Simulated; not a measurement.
Wanted: the native input for a run.

- Task: relaxation of cell and atoms
- Functional: PBEsol
- Potentials or basis: all-electron LAPW, scalar-relativistic
- Basis error allowed: 0.001 eV/atom
- k mesh: 11 × 11 × 11
- Occupations: fermi-dirac, width 0.05 eV
- Spin: no spin polarisation
- Target pressure: 20 GPa

Crystal: IrRu.

```
Ir Ru
1.0
     1.34814    0.77835    4.42578
    -1.34814    0.77835    4.42578
     0.00000   -1.55670    4.42578
Ir Ru
1 1
Direct
  0.00000 0.00000 0.00000
  0.50000 0.50000 0.50000
```

The cell comes from a database or a generator and needn't be the stable form of this composition.

The input as run:

input.yaml

```yaml
crystal:
  lattice:
    - [1.3481429083, 0.778350671, 4.4257826307]
    - [-1.3481429083, 0.778350671, 4.4257826307]
    - [0.0, -1.556701342, 4.4257826307]
  atoms:
    - { symbol: Ir, position: [0.0, 0.0, 0.0] }
    - { symbol: Ru, position: [0.5, 0.5, 0.5] }
kpoints:
  mp_grid: { grid: [11, 11, 11] }
scf:
  occupations: { method: fermi_dirac, width: 0.05 }
hamiltonian:
  xc: pbesol
  pseudopotentials: { kind: all_electron, lapw: { basis_error: 0.001 } }
output:
  forces: true
  stress: true
relax:
  f_tol: 0.01
  max_steps: 60
  cell: { p_target: 20 }
```

Potentials or basis: all-electron LAPW, scalar-relativistic.

Run with:

```sh
$ dft run input.yaml --threads 1 --pin off --max-ram 3072MiB --backend cpu --events-out ev --progress --plain --runs-dir out
```

Results of the run:

* Relaxed volume: 13.04 Å³/atom
* Relaxed cell: a = 4.578 Å, b = 4.578 Å, c = 4.578 Å, α = 33.53°, β = 33.53°, γ = 33.53°
* Space group after relaxing (to 0.05 Å): R-3m (No. 166)
* Energy change on relaxing (the enthalpy is what falls): +33.4 meV/atom
* Ionic steps: 5
* Pressure after relaxing: 20.0 GPa

It took 8.5 min on 1 thread of Intel(R) Xeon(R) Processor @ 2.50GHz (Skylake/Cascade Lake), on a shared host, peak memory 0.79 GiB.
